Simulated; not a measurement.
# LaP5 (P2_1/m): from the first guess to the electronic structure

Task: find the zero-pressure cell of LaP5 (P2_1/m) and describe its electrons.

Method: DFT r²SCAN, scalar-relativistic, plane waves, PAW (the target; the first runs use scalar-relativistic PBE).

3 further runs of the same task are left out: 3 set aside as unsound or not needed.

## (1) Starting point

The structure is monoclinic, space group P2_1/m (No. 11). Conventional cell: a = 4.901 Å, b = 9.705 Å, c = 5.596 Å, α = 90.00°, β = 105.32°, γ = 90.00°. La (site symmetry m) has 8 P at 3.00 to 3.12 Å as nearest neighbours. P (site symmetry m) has 2 P at 2.22 Å and 2 La at 3.00 to 3.04 Å as nearest neighbours. P (site symmetry 1) has 2 P at 2.18 to 2.22 Å and 2 La at 3.07 to 3.12 Å as nearest neighbours. P (site symmetry 1) is surrounded by 4 P at 2.18 to 3.11 Å and 1 La at 3.10 Å.

As a file:

```cif
data_structure
_symmetry_space_group_name_H-M 'P2_1/m'
_symmetry_Int_Tables_number 11
_cell_length_a 4.9012
_cell_length_b 9.7051
_cell_length_c 5.5955
_cell_angle_alpha 90.000
_cell_angle_beta 105.320
_cell_angle_gamma 90.000
_cell_volume 256.70
loop_
_atom_site_label
_atom_site_type_symbol
_atom_site_symmetry_multiplicity
_atom_site_Wyckoff_symbol
_atom_site_fract_x
_atom_site_fract_y
_atom_site_fract_z
_atom_site_occupancy
La1 La 2 e 0.45164 0.25000 0.12384 1
P1 P 2 e 0.20970 0.25000 0.57150 1
P2 P 4 f 0.79370 0.04200 0.89090 1
P3 P 4 f 0.87890 0.08990 0.53710 1
```

## (2) Relaxing cell and atoms (PBE, 4×2×4 mesh)

Input file input.yaml:

```yaml
crystal:
  lattice:
    - [4.9012293551, 0.0, 0.0]
    - [0.0, 9.7051364487, 0.0]
    - [-1.4783953848, 0.0, 5.3966899652]
  atoms:
    - { symbol: La, position: [0.45164, 0.25, 0.12384] }
    - { symbol: La, position: [0.54836, 0.75, 0.87616] }
    - { symbol: P, position: [0.2097, 0.25, 0.5715] }
    - { symbol: P, position: [0.7903, 0.75, 0.4285] }
    - { symbol: P, position: [0.7937, 0.042, 0.8909] }
    - { symbol: P, position: [0.2063, 0.542, 0.1091] }
    - { symbol: P, position: [0.2063, 0.958, 0.1091] }
    - { symbol: P, position: [0.7937, 0.458, 0.8909] }
    - { symbol: P, position: [0.8789, 0.0899, 0.5371] }
    - { symbol: P, position: [0.1211, 0.5899, 0.4629] }
    - { symbol: P, position: [0.1211, 0.9101, 0.4629] }
    - { symbol: P, position: [0.8789, 0.4101, 0.5371] }
basis:
  ecutwfc: 420
  ecutrho_ratio: 4
kpoints:
  mp_grid: { grid: [4, 2, 4] }
hamiltonian:
  xc: pbe
scf:
  occupations: { method: gaussian, width: 0.05 }
output:
  forces: true
  stress: true
  eigenvalues: true
relax:
  f_tol: 0.03
  max_steps: 60
  cell: { stress_tol: 0.3 }
```

The run is started by

```sh
$ dft run input.yaml --threads 4 --pin off --max-ram 8192MiB --backend cpu --events-out ev --progress --plain --runs-dir out
```

Log:

```text
Warning: RAYON_NUM_THREADS=4 ignored (pool sized by the plan → 4); use --threads N
Engine: dft, aarch64-unknown-linux-gnu
Pseudopotentials: kind: paw
Pseudopotential: La, paw, valence charge 11, recommended cutoff 420 eV (normal), La.paw
Pseudopotential: P, paw, valence charge 5, recommended cutoff 420 eV (normal), P.paw
Functional definition: PBE
  parameter kappa = 0.804
  parameter beta = 0.06672455060314922
  exchange = pbe_x(kappa = kappa, mu = beta*pi^2/3)
  correlation = pbe_c(beta = beta)
Crystal: 12 atoms, lattice volume = 256.705 Å³
Basis set: ecut = 420 eV, 5039 PW (Γ), exchange–correlation on 72×144×80 points (8 copies of the dense FFT grid, shifted against one another)
Bands: 48, of which v1, the nominal top of the filled ones, is band 36 counted from 1 (35 counted from 0)
Symmetry: 4 space group operations
Space group: P21/m (ITA 11), of the structure as read, at distance tolerance 6.4e-5 Å
k-points: 20 of 32
Non-local potential: La, projectors of the file, l = 0: 3, l = 1: 2, l = 2: 2, l = 3: 3
Non-local potential: P, projectors of the file, l = 0: 2, l = 1: 2, l = 2: 2
PAW form: soft (Blöchl's): semilocal exchange-correlation on the pseudo side does not see the compensation charge
PAW one-centre angular grid: La, 590 points (default); XC on 64 Gauss nodes
PAW one-centre angular grid: P, 110 points (default); XC on 64 Gauss nodes
Initial density: superposition of atomic densities (neutral atoms: chi_scale 0, normalization atom), corrected by the library's trained network
Initial wavefunctions: pseudopotential atomic-orbital guess
Functional: x = pbe(κ = 0.804, μ = 0.2195149727645171), c = pbe(β = 0.06672455060314922)
SCF iter   1: F=—  HF=-20064.093511 eV  |F-HF|=—  |Δ(HF+E_count)|=         —  Δρ=4.21e-3  dr2=4.27e-2  ethr=1.77e-3  ⟨swp⟩=10.7  Hψ=6019  notcnv=0
preconditioner: auto → Kerker (q_TF=auto, 2.207 Å⁻¹)  [metal: Δε(μ)=0.032 eV  Ē_g=9.415 eV  σ=0.050 eV  W_gap=0.35  n_scr=42 (ndim 8)  ℏωp=19.1 eV  f_vac=0.000  D(μ)=1.62/eV (n_scr^D=2)]
SCF iter   2: F=—  HF=-20064.090535 eV  |F-HF|=—  |Δ(HF+E_count)|=   2.98e-3  Δρ=2.32e-3  dr2=1.22e-2  ethr=5.93e-5  ⟨swp⟩=3.2  Hψ=1895  notcnv=0  defer=135
SCF iter   3: F=—  HF=-20064.092956 eV  |F-HF|=—  |Δ(HF+E_count)|=   2.42e-3  Δρ=4.40e-4  dr2=7.43e-4  ethr=1.69e-5  ⟨swp⟩=2.9  Hψ=1661  notcnv=0  defer=135
SCF iter   4: F=—  HF=-20064.092999 eV  |F-HF|=—  |Δ(HF+E_count)|=   4.35e-5  Δρ=1.47e-4  dr2=8.76e-5  ethr=1.03e-6  ⟨swp⟩=2.6  Hψ=1552  notcnv=0  defer=135
SCF iter   5: F=—  HF=-20064.093049 eV  |F-HF|=—  |Δ(HF+E_count)|=   4.99e-5  Δρ=3.54e-5  dr2=4.19e-6  ethr=1.22e-7  ⟨swp⟩=2.5  Hψ=1597  notcnv=0  defer=135
SCF iter   6: F=—  HF=-20064.093051 eV  |F-HF|=—  |Δ(HF+E_count)|=   1.87e-6  Δρ=9.18e-6  dr2=4.48e-7  ethr=5.82e-9  ⟨swp⟩=2.7  Hψ=1694  notcnv=0  defer=135
SCF iter   7: F=-20064.093051 eV  HF=-20064.093051 eV  |F-HF|=7.65e-9  |Δ(HF+E_count)|=   8.16e-8  Δρ=2.69e-6  dr2=4.34e-8  ethr=1.39e-10  ⟨swp⟩=20.0  Hψ=6435  notcnv=0
SCF 1 converged in 7 iterations: F = -20064.093051 eV  dr2 = 4.34e-8
relax step   1: F+E_penalty+E_count = -20064.09305098 eV  Δ(F+E_penalty+E_count) = +0.000e0 eV  max|allowed force component| = 1.808e-1 eV/Å  Δτ_max = 0.0000 Å  P = +0.934 GPa  Ω = 256.705 Å³  (7 SCF iters, dr2 threshold 1.00e-7 eV, accepted)
Crystal: 12 atoms, lattice volume = 261.717 Å³
Basis set: ecut = 420 eV, 5155 PW (Γ), exchange–correlation on 72×144×80 points (8 copies of the dense FFT grid, shifted against one another)
Initial density: handed on by an earlier stage of this run
Initial wavefunctions: those handed on with the density
iter 1 solved again at ethr=2.78e-5 eV; its pass at ethr=3.10e-3 eV (dr2=2.00e-2 eV) is discarded
SCF iter   1: F=—  HF=-20064.103016 eV  |F-HF|=—  |Δ(HF+E_count)|=         —  Δρ=1.76e-3  dr2=1.96e-2  ethr=2.78e-5  ⟨swp⟩=2.2  Hψ=6604  notcnv=0
preconditioner: auto → Kerker (q_TF=auto, 2.200 Å⁻¹)  [metal: Δε(μ)=0.035 eV  Ē_g=9.423 eV  σ=0.050 eV  W_gap=0.37  n_scr=42 (ndim 8)  ℏωp=18.9 eV  f_vac=0.000  D(μ)=1.69/eV (n_scr^D=2)]
SCF iter   2: F=—  HF=-20064.099738 eV  |F-HF|=—  |Δ(HF+E_count)|=   3.28e-3  Δρ=1.09e-3  dr2=8.31e-3  ethr=2.73e-5  ⟨swp⟩=3.9  Hψ=1406  notcnv=0
SCF iter   3: F=—  HF=-20064.098610 eV  |F-HF|=—  |Δ(HF+E_count)|=   1.13e-3  Δρ=3.76e-4  dr2=6.47e-4  ethr=1.15e-5  ⟨swp⟩=4.4  Hψ=2277  notcnv=0
SCF iter   4: F=—  HF=-20064.098566 eV  |F-HF|=—  |Δ(HF+E_count)|=   4.39e-5  Δρ=1.47e-4  dr2=2.04e-4  ethr=8.98e-7  ⟨swp⟩=3.1  Hψ=2100  notcnv=0
SCF iter   5: F=—  HF=-20064.098538 eV  |F-HF|=—  |Δ(HF+E_count)|=   2.84e-5  Δρ=6.17e-5  dr2=3.60e-5  ethr=2.84e-7  ⟨swp⟩=2.2  Hψ=1347  notcnv=0
SCF iter   6: F=—  HF=-20064.098533 eV  |F-HF|=—  |Δ(HF+E_count)|=   4.48e-6  Δρ=1.99e-5  dr2=4.09e-6  ethr=5.01e-8  ⟨swp⟩=2.4  Hψ=1404  notcnv=0
SCF iter   7: F=-20064.098533 eV  HF=-20064.098533 eV  |F-HF|=1.24e-7  |Δ(HF+E_count)|=   5.99e-7  Δρ=4.11e-6  dr2=1.69e-7  ethr=1.67e-9  ⟨swp⟩=14.4  Hψ=5923  notcnv=0
SCF 2 converged in 7 iterations: F = -20064.098533 eV  dr2 = 1.69e-7
relax step   2: F+E_penalty+E_count = -20064.09853261 eV  Δ(F+E_penalty+E_count) = -5.482e-3 eV  max|allowed force component| = 9.036e-2 eV/Å  Δτ_max = 0.0158 Å  P = -0.255 GPa  Ω = 261.717 Å³  energy of the carried Pulay correction = -4.990e-4 eV  (7 SCF iters, dr2 threshold 1.20e-6 eV, accepted)
Crystal: 12 atoms, lattice volume = 259.835 Å³
Basis set: ecut = 420 eV, 5109 PW (Γ), exchange–correlation on 72×144×80 points (8 copies of the dense FFT grid, shifted against one another)
iter 1 solved again at ethr=5.72e-6 eV; its pass at ethr=3.10e-3 eV (dr2=4.12e-3 eV) is discarded
SCF iter   1: F=—  HF=-20064.105473 eV  |F-HF|=—  |Δ(HF+E_count)|=         —  Δρ=8.36e-4  dr2=4.73e-3  ethr=5.72e-6  ⟨swp⟩=2.5  Hψ=6083  notcnv=0
preconditioner: auto → Kerker (q_TF=auto, 2.203 Å⁻¹)  [metal: Δε(μ)=0.040 eV  Ē_g=9.380 eV  σ=0.050 eV  W_gap=0.42  n_scr=42 (ndim 8)  ℏωp=19.0 eV  f_vac=0.000  D(μ)=1.72/eV (n_scr^D=2)]
SCF iter   2: F=—  HF=-20064.104667 eV  |F-HF|=—  |Δ(HF+E_count)|=   8.06e-4  Δρ=4.82e-4  dr2=1.65e-3  ethr=5.72e-6  ⟨swp⟩=2.4  Hψ=1257  notcnv=0
SCF iter   3: F=—  HF=-20064.104354 eV  |F-HF|=—  |Δ(HF+E_count)|=   3.14e-4  Δρ=1.06e-4  dr2=3.98e-5  ethr=2.30e-6  ⟨swp⟩=2.2  Hψ=1388  notcnv=0
SCF iter   4: F=—  HF=-20064.104386 eV  |F-HF|=—  |Δ(HF+E_count)|=   3.19e-5  Δρ=3.85e-5  dr2=1.20e-5  ethr=5.52e-8  ⟨swp⟩=3.5  Hψ=2014  notcnv=0
SCF iter   5: F=—  HF=-20064.104385 eV  |F-HF|=—  |Δ(HF+E_count)|=   3.17e-7  Δρ=1.20e-5  dr2=6.96e-7  ethr=1.66e-8  ⟨swp⟩=3.1  Hψ=1900  notcnv=0
SCF iter   6: F=-20064.104385 eV  HF=-20064.104385 eV  |F-HF|=8.63e-9  |Δ(HF+E_count)|=   1.07e-7  Δρ=2.34e-6  dr2=2.54e-8  ethr=7.09e-10  ⟨swp⟩=13.9  Hψ=5575  notcnv=0
SCF 3 converged in 6 iterations: F = -20064.104385 eV  dr2 = 2.54e-8
relax step   3: F+E_penalty+E_count = -20064.10438540 eV  Δ(F+E_penalty+E_count) = -5.853e-3 eV  max|allowed force component| = 2.436e-2 eV/Å  Δτ_max = 0.0097 Å  P = +0.060 GPa  Ω = 259.835 Å³  energy of the carried Pulay correction = -3.128e-4 eV  (6 SCF iters, dr2 threshold 5.10e-7 eV, accepted)
Initial wavefunctions: pseudopotential atomic-orbital guess (no wavefunctions were taken with the density)
iter 1 solved again at ethr=1.08e-6 eV; its pass at ethr=3.10e-3 eV (dr2=7.75e-4 eV) is discarded
SCF iter   1: F=—  HF=-20064.104702 eV  |F-HF|=—  |Δ(HF+E_count)|=         —  Δρ=1.01e-5  dr2=5.81e-8  ethr=1.08e-6  ⟨swp⟩=4.7  Hψ=9303  notcnv=0
eigensolver tolerance schedule: the retry pair's looser diagonalisation over-reported the residual by 13338.55 of it (diagonalisation noise at an unbounded share of the residual, at the tolerance the schedule requests for it); recorded, not acted on — ethr = c·dr2/N_el stays at c = 1.0e-1
preconditioner: auto → Kerker (q_TF=auto, 2.203 Å⁻¹)  [metal: Δε(μ)=0.037 eV  Ē_g=9.400 eV  σ=0.050 eV  W_gap=0.39  n_scr=42 (ndim 8)  ℏωp=19.0 eV  f_vac=0.000  D(μ)=1.74/eV (n_scr^D=2)]
SCF iter   2: F=—  HF=-20064.104734 eV  |F-HF|=—  |Δ(HF+E_count)|=   3.20e-5  Δρ=5.44e-6  dr2=2.20e-8  ethr=8.07e-11  ⟨swp⟩=4.8  Hψ=2709  notcnv=0
SCF iter   3: F=—  HF=-20064.104734 eV  |F-HF|=—  |Δ(HF+E_count)|=   1.47e-7  Δρ=1.49e-6  dr2=5.48e-9  ethr=3.05e-11  ⟨swp⟩=2.5  Hψ=1471  notcnv=0
SCF iter   4: F=-20064.104734 eV  HF=-20064.104734 eV  |F-HF|=2.47e-10  |Δ(HF+E_count)|=   8.05e-9  Δρ=4.95e-7  dr2=1.01e-9  ethr=6.00e-12  ⟨swp⟩=12.0  Hψ=4717  notcnv=0
SCF 4 converged in 4 iterations: F = -20064.104734 eV  dr2 = 1.01e-9
relax step   4: F+E_penalty+E_count = -20064.10473414 eV  Δ(F+E_penalty+E_count) = -3.487e-4 eV  max|allowed force component| = 2.434e-2 eV/Å  Δτ_max = 0.0000 Å  P = +0.063 GPa  Ω = 259.835 Å³  stress off target by 1.28e-1 GPa  SCF on the basis re-selected at this cell (its energy is not comparable with the rows above)  (4 SCF iters)
basis re-selected at this cell: Δ(F+E_penalty+E_count) = -3.487e-4 eV, ΔP = +0.003 GPa vs the last step (what re-selecting the basis moved, of the pressure what is left beyond the Pulay correction that the steps carried, after the strain that the cell walked since its last selection, with what the two solves' SCF thresholds leave and, on support functions, any second-order correction that the steps lacked; it is no measure of the basis error at this ecutwfc). This SCF's stress stands 1.28e-1 GPa from its target on what of the cell is left free (relax.cell.stress_tol is 3.00e-1 GPa) and its largest allowed force component is 2.43e-2 eV/Å (relax.f_tol is 3.00e-2 eV/Å): within both
SCF converged after 4 iterations
Free energy (F): -20064.104734 eV
Harris-Foulkes:  -20064.104734 eV  (|F-HF|=2.47e-10)
Internal energy: -20064.102559 eV  (E = F + TS)
E sigma→0 (E₀):  -20064.103647 eV
Entropy (-TS):   -0.002175 eV (-0.181 meV/atom)
Fermi energy:    8.700270 eV
--- Per-component energies (eV) ---
  E_band       = -40.992677
  E_kinetic    = 1085.934888
  E_local      = -1319.953165  (includes V_loc(G=0)·N_el)
  E_nonlocal   = 530.764652
  E_hartree    = 384.804326
  E_xc         = -894.010989
  E_vxc        = -903.278672  (∫ρ·V_xc dr)
  E_paw        = -16527.440336  (= ΣΔE_a)
  E_vpaw       = -204.068883  (= ΣTr[D̂ρ^β])
  E_aug_tail   = 0.000030  (compensation charges beyond the density's cutoff)
  E_ewald      = -3324.201965
  E_smearing   = -0.002175  (= −TS)
  E_closure    = 0.000000  (closes the sum)
  Σ components = -20064.104734   (vs F -20064.104734, Δ=0.00e0)
--- Forces (eV/Å), atoms counted from 1 ---
  atom   1  La     0.00945248    -0.00000000    -0.00265167
  atom   2  La    -0.00945248     0.00000000     0.00265167
  atom   3  P      0.02409941    -0.00000000     0.02434182
  atom   4  P     -0.02409941     0.00000000    -0.02434182
  atom   5  P     -0.01472919    -0.00209061     0.01213966
  atom   6  P      0.01472919    -0.00209061    -0.01213966
  atom   7  P      0.01472919     0.00209061    -0.01213966
  atom   8  P     -0.01472919     0.00209061     0.01213966
  atom   9  P     -0.00808380     0.01375996    -0.02107447
  atom  10  P      0.00808380     0.01375996     0.02107447
  atom  11  P      0.00808380    -0.01375996     0.02107447
  atom  12  P     -0.00808380    -0.01375996    -0.02107447
  max |Σ_I F_I| component: 1.73e-18 eV/Å
--- Stress (GPa, compression-positive) ---
        0.037467      -0.000000       0.004592
       -0.000000       0.127760       0.000000
        0.004592       0.000000       0.024545
  P = ⅓ Tr σ = 0.0633 GPa (0.633 kbar)
--- Band table (eV; the first three rows and the last of 20) ---
  k-point 0: bands = ["-24.1104", "-24.1084", "-8.0383", "-7.9598", "-7.9570", "-7.8529", "-7.8504", "-7.8425", "-6.1616", "-5.1699", "-4.3741", "-2.9548", "-2.3273", "-1.9871", "-1.2958", "-0.2322", "1.3288", "1.9711", "2.8781", "3.2958", "3.4204", "3.5544", "3.5745", "4.0225", "4.8325", "5.0147", "5.1930", "5.3242", "5.5295", "6.1582", "6.4339", "6.8947", "6.9184", "7.0091", "7.2474", "7.4197", "8.7723", "9.6633", "9.8580", "9.9027", "10.0216", "10.3036", "10.4181", "10.4593", "10.4848", "10.5429", "10.6388", "10.6510"]
  k-point 1: bands = ["-24.1100", "-24.1081", "-8.0355", "-8.0128", "-8.0100", "-7.8687", "-7.8540", "-7.8527", "-5.8987", "-5.0152", "-4.3863", "-3.3325", "-3.1788", "-1.1930", "-0.9937", "0.0325", "0.9206", "1.3891", "3.1259", "3.2684", "3.5995", "3.9104", "4.1665", "4.3693", "4.5701", "5.1351", "5.2638", "5.3607", "5.5086", "6.1343", "6.4532", "6.4852", "6.7677", "7.1642", "7.5290", "7.6404", "8.9782", "9.2686", "9.5479", "9.8726", "10.0582", "10.3063", "10.3431", "10.3718", "10.4467", "10.4942", "10.5383", "10.6574"]
  k-point 2: bands = ["-24.1096", "-24.1078", "-8.1087", "-8.0653", "-7.9850", "-7.8739", "-7.8613", "-7.8570", "-5.5534", "-4.7225", "-4.5835", "-4.0073", "-3.2622", "-1.1072", "-0.1643", "0.2171", "0.4571", "0.7452", "3.2407", "3.3358", "3.9251", "4.0284", "4.6029", "4.8074", "5.0137", "5.2175", "5.2741", "5.3275", "5.5291", "5.9131", "6.0782", "6.5558", "6.8572", "6.8776", "7.5231", "7.9669", "8.5539", "9.1070", "9.3092", "9.9564", "10.0676", "10.1088", "10.1490", "10.1647", "10.4040", "10.5218", "10.5564", "10.6154"]
  k-point 19: bands = ["-24.1068", "-24.1068", "-7.9973", "-7.9973", "-7.9631", "-7.9631", "-7.8790", "-7.8790", "-5.3314", "-5.3314", "-4.1386", "-4.1386", "-2.3547", "-2.3547", "-0.3737", "-0.3737", "0.5018", "0.5018", "3.4482", "3.4482", "3.6494", "3.6494", "4.2647", "4.2647", "4.9489", "4.9489", "5.8139", "5.8139", "6.0011", "6.0011", "6.6078", "6.6078", "7.0934", "7.0934", "8.0511", "8.0511", "9.9511", "9.9511", "10.1927", "10.1927", "10.3550", "10.3550", "10.4941", "10.4941", "10.5449", "10.5449", "10.5953", "10.5953"]
--- Relaxed structure (3 steps of the walk, 3 accepted, 1 SCFs on fresh bases) ---
  F+E_penalty+E_count = -20064.10473414 eV   max|allowed force component| = 2.434e-2 eV/Å   (the final SCF, on the basis selected at the relaxed cell)
  cell:  # Å, volume = 259.8353 Å³
    - [4.945143779927547, 0.0, 0.003885199339624425]
    - [0.0, 9.711811702454208, 0.0]
    - [-1.4873636789804185, 0.0, 5.409101182128163]
  atoms:
    - { symbol: La, position: [0.45114853726148524, 0.25000000000000006, 0.12479964509136354] }
    - { symbol: La, position: [0.5488514627385148, 0.7500000000000002, 0.8752003549086365] }
    - { symbol: P, position: [0.21241570100115273, 0.25000000000000006, 0.5717466656850275] }
    - { symbol: P, position: [0.7875842989988473, 0.7500000000000002, 0.4282533343149725] }
    - { symbol: P, position: [0.795308379535076, 0.042273153772359184, 0.8911762712510458] }
    - { symbol: P, position: [0.20469162046492378, 0.5422731537723593, 0.10882372874895409] }
    - { symbol: P, position: [0.20469162046492378, 0.957726846227641, 0.10882372874895409] }
    - { symbol: P, position: [0.795308379535076, 0.45772684622764087, 0.8911762712510458] }
    - { symbol: P, position: [0.8809195525449949, 0.09060895912879463, 0.537686794248921] }
    - { symbol: P, position: [0.11908044745500515, 0.5906089591287949, 0.462313205751079] }
    - { symbol: P, position: [0.11908044745500515, 0.9093910408712056, 0.462313205751079] }
    - { symbol: P, position: [0.8809195525449949, 0.40939104087120554, 0.537686794248921] }
```

It took 25 s on 4 threads of Arm Neoverse V2, shared host; peak memory 0.79 GiB.

How the relaxation went:

```
step  energy from step 1 (meV/atom)  largest force component (eV/Å)  pressure (GPa)  volume (Å³/atom)
   1                            0.0                           0.181            0.93            21.392
   2                           -0.5                           0.090           -0.26            21.810
   3                           -0.9                           0.024            0.06            21.653
   4                           -1.0                           0.024            0.06            21.653
```

Step 1 is the start. Step 4 repeats the geometry before it on a plane-wave basis chosen anew for the final cell, which leaves the energy as it was.

In short: volume 21.653 Å³/atom, pressure 0.06 GPa, metallic.

## (3) First run at r²SCAN

Input file input.yaml:

```yaml
crystal:
  lattice:
    - [4.9451437799, 0.0, 0.0038851993]
    - [0.0, 9.7118117025, 0.0]
    - [-1.487363679, 0.0, 5.4091011821]
  atoms:
    - { symbol: La, position: [0.4511485373, 0.25, 0.1247996451] }
    - { symbol: La, position: [0.5488514627, 0.75, 0.8752003549] }
    - { symbol: P, position: [0.212415701, 0.25, 0.5717466657] }
    - { symbol: P, position: [0.787584299, 0.75, 0.4282533343] }
    - { symbol: P, position: [0.7953083795, 0.0422731538, 0.8911762713] }
    - { symbol: P, position: [0.2046916205, 0.5422731538, 0.1088237287] }
    - { symbol: P, position: [0.2046916205, 0.9577268462, 0.1088237287] }
    - { symbol: P, position: [0.7953083795, 0.4577268462, 0.8911762713] }
    - { symbol: P, position: [0.8809195525, 0.0906089591, 0.5376867942] }
    - { symbol: P, position: [0.1190804475, 0.5906089591, 0.4623132058] }
    - { symbol: P, position: [0.1190804475, 0.9093910409, 0.4623132058] }
    - { symbol: P, position: [0.8809195525, 0.4093910409, 0.5376867942] }
basis:
  ecutwfc: 500
  ecutrho_ratio: 4
kpoints:
  mp_grid: { grid: [6, 4, 6] }
hamiltonian:
  xc: r2scan
scf:
  occupations: { method: gaussian, width: 0.05 }
output:
  forces: true
  stress: true
  eigenvalues: true
relax:
  f_tol: 0.02
  max_steps: 40
  cell: { stress_tol: 0.2, fix: [volume] }
```

The run is started by

```sh
$ dft run input.yaml --threads 4 --pin off --max-ram 8192MiB --backend cpu --events-out ev --progress --plain --runs-dir out
```

Log, shortened:

```text
Warning: RAYON_NUM_THREADS=4 ignored (pool sized by the plan → 4); use --threads N
[...]
[... 1 set-up line as earlier in the session ...]
Pseudopotential: La, paw, valence charge 11, recommended cutoff 500 eV (meta_gga), La.paw
Pseudopotential: P, paw, valence charge 5, recommended cutoff 500 eV (meta_gga), P.paw
Functional definition: r2SCAN
[...]
Crystal: 12 atoms, lattice volume = 259.835 Å³
[...]
    - { symbol: P, position: [0.20246026094843964, 0.9584254674433275, 0.10949609420498464] }
    - { symbol: P, position: [0.7975397390515604, 0.45842546744332746, 0.8905039057950155] }
    - { symbol: P, position: [0.8825375358223935, 0.08993624915987283, 0.5397986636033963] }
    - { symbol: P, position: [0.11746246417760656, 0.5899362491598729, 0.46020133639660393] }
    - { symbol: P, position: [0.11746246417760656, 0.9100637508401274, 0.46020133639660393] }
    - { symbol: P, position: [0.8825375358223935, 0.41006375084012725, 0.5397986636033963] }
```

Run time: 2.7 min. Hardware: 4 threads of Arm Neoverse V2, shared host; peak memory 1.6 GiB.

The steps of the relaxation:

```
step  energy from step 1 (meV/atom)  largest force component (eV/Å)  pressure (GPa)  volume (Å³/atom)
   1                            0.0                           0.312           -0.51            21.653
   2                           -1.4                           0.099           -0.11            21.653
   3                           -1.7                           0.024            0.23            21.653
   4                           -1.8                           0.020            0.29            21.653
   5                           -1.8                           0.020            0.29            21.653
```

Step 1 is the start. Step 5 repeats the geometry before it on a plane-wave basis chosen anew for the final cell, which leaves the energy as it was. The run keeps the 4 symmetry operations that it found, so it can't reach a distortion that breaks them.

Read off: volume 21.653 Å³/atom, pressure 0.29 GPa, mesh gap 0.08 eV.

(Continued in part 2 of 4.)
